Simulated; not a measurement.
# VN2H4F (triplet): relaxing a cheap start

Aim: relax a generated start of VN2H4F (triplet) and see which bonds hold.

Computed with an electronic-structure code, Gaussian basis. Level: UKS PBE0/def2-SVP.

3 further runs of the same task are left out: 3 that didn't finish.

## 1. Starting geometry

8 atoms, charge 0, spin multiplicity 3.

Atoms are counted from 1 here; the program's logs count them from 0.

Bond lengths: N1–V2 1.984 Å, N1–H5 1.049 Å, N1–H6 1.069 Å, V2–N3 2.037 Å, V2–F4 1.913 Å, N3–H7 1.066 Å, N3–H8 1.070 Å. Angles: V2–N1–H5 111.1°, V2–N1–H6 108.5°, H5–N1–H6 104.6°, N1–V2–N3 108.4°, N1–V2–F4 111.6°, N3–V2–F4 109.7°, V2–N3–H7 106.1°, V2–N3–H8 107.8°, H7–N3–H8 100.0°.

The start is a generated structure. Sticks and bond lists go by distance. 

## 2. The run

File in.yaml:

```yaml
crystal:
  periodic: [false, false, false]
  atoms:
    - {symbol: N, position_ang: [-1.200100, 1.199300, -0.375200]}
    - {symbol: V, position_ang: [0.346200, -0.042900, -0.425800]}
    - {symbol: N, position_ang: [0.360100, -1.125200, 1.300200]}
    - {symbol: F, position_ang: [0.251900, -1.223700, -1.927300]}
    - {symbol: H, position_ang: [-2.066600, 0.709100, -0.044600]}
    - {symbol: H, position_ang: [-1.425800, 1.499400, -1.375600]}
    - {symbol: H, position_ang: [0.488400, -0.420300, 2.089900]}
    - {symbol: H, position_ang: [1.296700, -1.640000, 1.356700]}
basis:
  gaussian: {orbitals: def2-SVP}
magnetization: {spin_polarized: true, initial_magnetization: 2}
hamiltonian: {xc: pbe0}
relax: {f_tol: 0.01, max_steps: 150}
```

Launch:

```console
$ dft run in.yaml --threads 1 --pin off --events-out ev --progress --plain --max-ram 24576MiB --backend cuda --devices 0, --max-vram 18GiB
```

The log of the run:

```text
Functional definition: PBE0
  name "PBE0"
  cite "Adamo & Barone, J. Chem. Phys. 110, 6158 (1999) doi:10.1063/1.478522"
  cite "Perdew, Burke & Ernzerhof, Phys. Rev. Lett. 77, 3865 (1996) doi:10.1103/PhysRevLett.77.3865"
  parent pbe
  parameter a = 0.25
  parameter kappa = 0.804
  parameter beta = 0.06672455060314922
  exchange = (1 - a)*pbe_x(kappa = kappa, mu = beta*pi^2/3) + a*exact_x
  correlation = pbe_c(beta = beta)
1066 factors; integrals over basis functions are off by at most 2.7e-4 eV
mean field evaluation 1: about -31417.0162 eV, gradient 5.8e1 eV
mean field evaluation 2: about -31124.2274 eV, gradient 2.6e2 eV
mean field evaluation 4: about -31428.9721 eV, gradient 2.0e1 eV
mean field evaluation 8: about -31430.8726 eV, gradient 4.6e-1 eV
mean field evaluation 16: about -31430.9702 eV, gradient 1.4e-1 eV
mean field evaluation 32: about -31430.9784 eV, gradient 1.1e-3 eV
mean field evaluation 64: about -31430.8528 eV, gradient 9.0e-1 eV
mean field -31430.97843468 eV, -1155.0671527920 hartree, gradient 1.1e-6 eV, S^2 2.067699; 6 other end points of the search recorded, 0 dependent functions left out
the calculation of the forces begins
reference -31430.97849886 eV, -1155.0671551507 hartree; 26, 24 occupied and 67, 69 virtual orbitals, 1066 factors
relax step   1: F+E_penalty+E_count = -31430.97843468 eV  Δ(F+E_penalty+E_count) = +0.000e0 eV  max|allowed force component| = 2.451e0 eV/Å  Δτ_max = 0.0000 Å  (216 SCF iters, accepted)
these checks for a lower state are left out or cut short: starts, cluster_reference, orbital_swaps, neighbouring_geometries, increment
1066 factors; integrals over basis functions are off by at most 2.6e-4 eV
mean field -31431.94466073 eV, -1155.1026609444 hartree, gradient 2.9e-5 eV, S^2 2.040570; 0 other end points of the search recorded, 0 dependent functions left out
the calculation of the forces begins
reference -31431.94472399 eV, -1155.1026632691 hartree; 26, 24 occupied and 67, 69 virtual orbitals, 1066 factors
relax step   2: F+E_penalty+E_count = -31431.94466073 eV  Δ(F+E_penalty+E_count) = -9.662e-1 eV  max|allowed force component| = 1.591e0 eV/Å  Δτ_max = 0.1891 Å  (65 SCF iters, accepted)
these checks for a lower state are left out or cut short: starts, cluster_reference, orbital_swaps, neighbouring_geometries, increment
1066 factors; integrals over basis functions are off by at most 3.6e-4 eV
mean field -31432.39466603 eV, -1155.1191983341 hartree, gradient 2.6e-5 eV, S^2 2.032822; 0 other end points of the search recorded, 0 dependent functions left out
the calculation of the forces begins
reference -31432.39472849 eV, -1155.1192006295 hartree; 26, 24 occupied and 67, 69 virtual orbitals, 1066 factors
relax step   3: F+E_penalty+E_count = -31432.39466603 eV  Δ(F+E_penalty+E_count) = -4.500e-1 eV  max|allowed force component| = 6.832e-1 eV/Å  Δτ_max = 0.1997 Å  (65 SCF iters, accepted)
these checks for a lower state are left out or cut short: starts, cluster_reference, orbital_swaps, neighbouring_geometries, increment
1066 factors; integrals over basis functions are off by at most 4.0e-4 eV
mean field evaluation 96: about -31432.4668 eV, gradient 2.1e-5 eV
mean field -31432.46682492 eV, -1155.1218501247 hartree, gradient 2.1e-5 eV, S^2 2.029497; 0 other end points of the search recorded, 0 dependent functions left out
the calculation of the forces begins
reference -31432.46688648 eV, -1155.1218523870 hartree; 26, 24 occupied and 67, 69 virtual orbitals, 1066 factors
relax step   4: F+E_penalty+E_count = -31432.46682492 eV  Δ(F+E_penalty+E_count) = -7.216e-2 eV  max|allowed force component| = 2.186e-1 eV/Å  Δτ_max = 0.1645 Å  (59 SCF iters, accepted)
these checks for a lower state are left out or cut short: starts, cluster_reference, orbital_swaps, neighbouring_geometries, increment
1066 factors; integrals over basis functions are off by at most 3.7e-4 eV
mean field -31432.48535440 eV, -1155.1225310705 hartree, gradient 3.4e-5 eV, S^2 2.026111; 0 other end points of the search recorded, 0 dependent functions left out
the calculation of the forces begins
reference -31432.48541630 eV, -1155.1225333453 hartree; 26, 24 occupied and 67, 69 virtual orbitals, 1066 factors
relax step   5: F+E_penalty+E_count = -31432.48535440 eV  Δ(F+E_penalty+E_count) = -1.853e-2 eV  max|allowed force component| = 3.754e-1 eV/Å  Δτ_max = 0.2000 Å  (58 SCF iters, accepted)
these checks for a lower state are left out or cut short: starts, cluster_reference, orbital_swaps, neighbouring_geometries, increment
1066 factors; integrals over basis functions are off by at most 3.8e-4 eV
mean field -31432.50626284 eV, -1155.1232994412 hartree, gradient 2.3e-5 eV, S^2 2.027534; 0 other end points of the search recorded, 0 dependent functions left out
the calculation of the forces begins
reference -31432.50632455 eV, -1155.1233017091 hartree; 26, 24 occupied and 67, 69 virtual orbitals, 1066 factors
relax step   6: F+E_penalty+E_count = -31432.50626284 eV  Δ(F+E_penalty+E_count) = -2.091e-2 eV  max|allowed force component| = 1.100e-1 eV/Å  Δτ_max = 0.1999 Å  (60 SCF iters, accepted)
these checks for a lower state are left out or cut short: starts, cluster_reference, orbital_swaps, neighbouring_geometries, increment
1066 factors; integrals over basis functions are off by at most 3.8e-4 eV
mean field -31432.50806754 eV, -1155.1233657628 hartree, gradient 2.8e-5 eV, S^2 2.027936; 0 other end points of the search recorded, 0 dependent functions left out
the calculation of the forces begins
reference -31432.50812942 eV, -1155.1233680369 hartree; 26, 24 occupied and 67, 69 virtual orbitals, 1066 factors
relax step   7: F+E_penalty+E_count = -31432.50806754 eV  Δ(F+E_penalty+E_count) = -1.805e-3 eV  max|allowed force component| = 1.148e-1 eV/Å  Δτ_max = 0.0845 Å  (54 SCF iters, accepted)
these checks for a lower state are left out or cut short: starts, cluster_reference, orbital_swaps, neighbouring_geometries, increment
1066 factors; integrals over basis functions are off by at most 3.8e-4 eV
mean field -31432.51037982 eV, -1155.1234507378 hartree, gradient 2.3e-5 eV, S^2 2.027765; 0 other end points of the search recorded, 0 dependent functions left out
the calculation of the forces begins
reference -31432.51044164 eV, -1155.1234530093 hartree; 26, 24 occupied and 67, 69 virtual orbitals, 1066 factors
relax step   8: F+E_penalty+E_count = -31432.51037982 eV  Δ(F+E_penalty+E_count) = -2.312e-3 eV  max|allowed force component| = 1.083e-1 eV/Å  Δτ_max = 0.0369 Å  (53 SCF iters, accepted)
these checks for a lower state are left out or cut short: starts, cluster_reference, orbital_swaps, neighbouring_geometries, increment
1066 factors; integrals over basis functions are off by at most 3.8e-4 eV
mean field evaluation 128: about -31432.4309 eV, gradient 1.8e0 eV
mean field -31432.51083112 eV, -1155.1234673225 hartree, gradient 2.2e-5 eV, S^2 2.027620; 0 other end points of the search recorded, 0 dependent functions left out
the calculation of the forces begins
reference -31432.51089292 eV, -1155.1234695937 hartree; 26, 24 occupied and 67, 69 virtual orbitals, 1066 factors
relax step   9: F+E_penalty+E_count = -31432.51083112 eV  Δ(F+E_penalty+E_count) = -4.513e-4 eV  max|allowed force component| = 3.263e-2 eV/Å  Δτ_max = 0.0571 Å  (54 SCF iters, accepted)
these checks for a lower state are left out or cut short: starts, cluster_reference, orbital_swaps, neighbouring_geometries, increment
1066 factors; integrals over basis functions are off by at most 3.8e-4 eV
mean field -31432.51151244 eV, -1155.1234923605 hartree, gradient 1.5e-5 eV, S^2 2.027560; 0 other end points of the search recorded, 0 dependent functions left out
the calculation of the forces begins
reference -31432.51157426 eV, -1155.1234946325 hartree; 26, 24 occupied and 67, 69 virtual orbitals, 1066 factors
relax step  10: F+E_penalty+E_count = -31432.51151244 eV  Δ(F+E_penalty+E_count) = -6.813e-4 eV  max|allowed force component| = 6.474e-2 eV/Å  Δτ_max = 0.0193 Å  (56 SCF iters, accepted)
these checks for a lower state are left out or cut short: starts, cluster_reference, orbital_swaps, neighbouring_geometries, increment
1066 factors; integrals over basis functions are off by at most 3.8e-4 eV
mean field -31432.51174074 eV, -1155.1235007503 hartree, gradient 2.1e-5 eV, S^2 2.027593; 0 other end points of the search recorded, 0 dependent functions left out
the calculation of the forces begins
reference -31432.51180255 eV, -1155.1235030220 hartree; 26, 24 occupied and 67, 69 virtual orbitals, 1066 factors
relax step  11: F+E_penalty+E_count = -31432.51174074 eV  Δ(F+E_penalty+E_count) = -2.283e-4 eV  max|allowed force component| = 2.281e-2 eV/Å  Δτ_max = 0.0184 Å  (57 SCF iters, accepted)
these checks for a lower state are left out or cut short: starts, cluster_reference, orbital_swaps, neighbouring_geometries, increment
1066 factors; integrals over basis functions are off by at most 3.8e-4 eV
mean field -31432.51181056 eV, -1155.1235033162 hartree, gradient 3.0e-5 eV, S^2 2.027578; 0 other end points of the search recorded, 0 dependent functions left out
the calculation of the forces begins
reference -31432.51187237 eV, -1155.1235055877 hartree; 26, 24 occupied and 67, 69 virtual orbitals, 1066 factors
relax step  12: F+E_penalty+E_count = -31432.51181056 eV  Δ(F+E_penalty+E_count) = -6.982e-5 eV  max|allowed force component| = 2.389e-2 eV/Å  Δτ_max = 0.0142 Å  (49 SCF iters, accepted)
these checks for a lower state are left out or cut short: starts, cluster_reference, orbital_swaps, neighbouring_geometries, increment
1066 factors; integrals over basis functions are off by at most 3.8e-4 eV
mean field evaluation 160: about -31432.5119 eV, gradient 1.9e-5 eV
mean field -31432.51186585 eV, -1155.1235053483 hartree, gradient 1.9e-5 eV, S^2 2.027559; 0 other end points of the search recorded, 0 dependent functions left out
the calculation of the forces begins
reference -31432.51192766 eV, -1155.1235076196 hartree; 26, 24 occupied and 67, 69 virtual orbitals, 1066 factors
relax step  13: F+E_penalty+E_count = -31432.51186585 eV  Δ(F+E_penalty+E_count) = -5.529e-5 eV  max|allowed force component| = 8.218e-3 eV/Å  Δτ_max = 0.0160 Å  (58 SCF iters, accepted)
1066 factors; integrals over basis functions are off by at most 3.8e-4 eV
mean field evaluation 192: about -31432.5119 eV, gradient 8.4e-5 eV
mean field -31432.51186585 eV, -1155.1235053483 hartree, gradient 1.9e-5 eV, S^2 2.027559; 5 other end points of the search recorded, 0 dependent functions left out
the calculation of the forces begins
reference -31432.51192766 eV, -1155.1235076196 hartree; 26, 24 occupied and 67, 69 virtual orbitals, 1066 factors
Total energy: -31432.51192766 eV, -1155.1235076196 hartree
Atom 0 at    -1.267566     0.858406    -0.470436 Å, force    -0.007043     0.007030    -0.001483 eV/Å
Atom 1 at    -0.034434    -0.500027    -0.487492 Å, force     0.000123    -0.001379     0.000153 eV/Å
Atom 2 at     0.655761    -0.824742     1.193863 Å, force     0.005077    -0.001827     0.002813 eV/Å
Atom 3 at     0.309666    -1.306359    -2.008381 Å, force     0.001128    -0.000339     0.001730 eV/Å
Atom 4 at    -2.275350     0.730955    -0.391882 Å, force     0.007587     0.002882    -0.000757 eV/Å
Atom 5 at    -1.071450     1.829437    -0.708648 Å, force    -0.002410    -0.008218     0.002662 eV/Å
Atom 6 at     0.390976    -0.300299     2.023851 Å, force     0.000667    -0.002578    -0.003634 eV/Å
Atom 7 at     1.343197    -1.531672     1.447425 Å, force    -0.005128     0.004430    -0.001484 eV/Å
Dipole moment:    -0.079281     0.219970     0.464022 e Å
```

It took 38 s on 1 × NVIDIA H100 80GB HBM3 with 1 thread of AMD EPYC 7R13 (Zen 3), shared host; peak host memory 2.3 GiB.

Step by step:

```
step  energy from step 1 (eV)  largest force component (eV/Å)
   1                   0.0000                          2.4510
   2                  -0.9662                          1.5908
   3                  -1.4162                          0.6832
   4                  -1.4884                          0.2186
   5                  -1.5069                          0.3754
   6                  -1.5278                          0.1100
   7                  -1.5296                          0.1148
   8                  -1.5319                          0.1083
   9                  -1.5324                          0.0326
  10                  -1.5331                          0.0647
  11                  -1.5333                          0.0228
  12                  -1.5334                          0.0239
  13                  -1.5334                          0.0082
```

Distances of close pairs at the start and the end, largest changes first:

```
 bond  before (Å)  after (Å)  change (Å)
V2–N3       2.037      1.846      -0.191
V2–F4       1.913      1.755      -0.157
N1–V2       1.984      1.835      -0.149
N3–H8       1.070      1.018      -0.052
N1–H6       1.069      1.019      -0.050
N3–H7       1.066      1.017      -0.049
N1–H5       1.049      1.019      -0.030
```

Mulliken charges at the end point, from the report:

```
atom  value (e)
  N1      -0.50
  V2       0.94
  N3      -0.51
  F4      -0.46
  H5       0.13
  H6       0.13
  H7       0.14
  H8       0.13
```

At the end: Bond lengths: N1–V2 1.835 Å, N1–H5 1.019 Å, N1–H6 1.019 Å, V2–N3 1.846 Å, V2–F4 1.755 Å, N3–H7 1.017 Å, N3–H8 1.018 Å. Angles: V2–N1–H5 125.0°, V2–N1–H6 125.0°, H5–N1–H6 109.1°, N1–V2–N3 111.9°, N1–V2–F4 118.7°, N3–V2–F4 129.4°, V2–N3–H7 123.7°, V2–N3–H8 127.0°, H7–N3–H8 109.3°.

## 3. Summary of results

| quantity | value |
| --- | --- |
| steps | 13 |
| energy gained | 1.533 eV |
| shift from the start (rms) | 0.445 Å |
| total energy | -31432.5119 eV |
| dipole moment | 2.50 D |
| ⟨S²⟩ | 2.028 |

What this shows: The bonds of the start are those of the end. V2–N3 went from 2.037 to 1.846 Å. No vibrations were run, so this is a stationary point, not a proven minimum, and this spin need not be the ground state's.
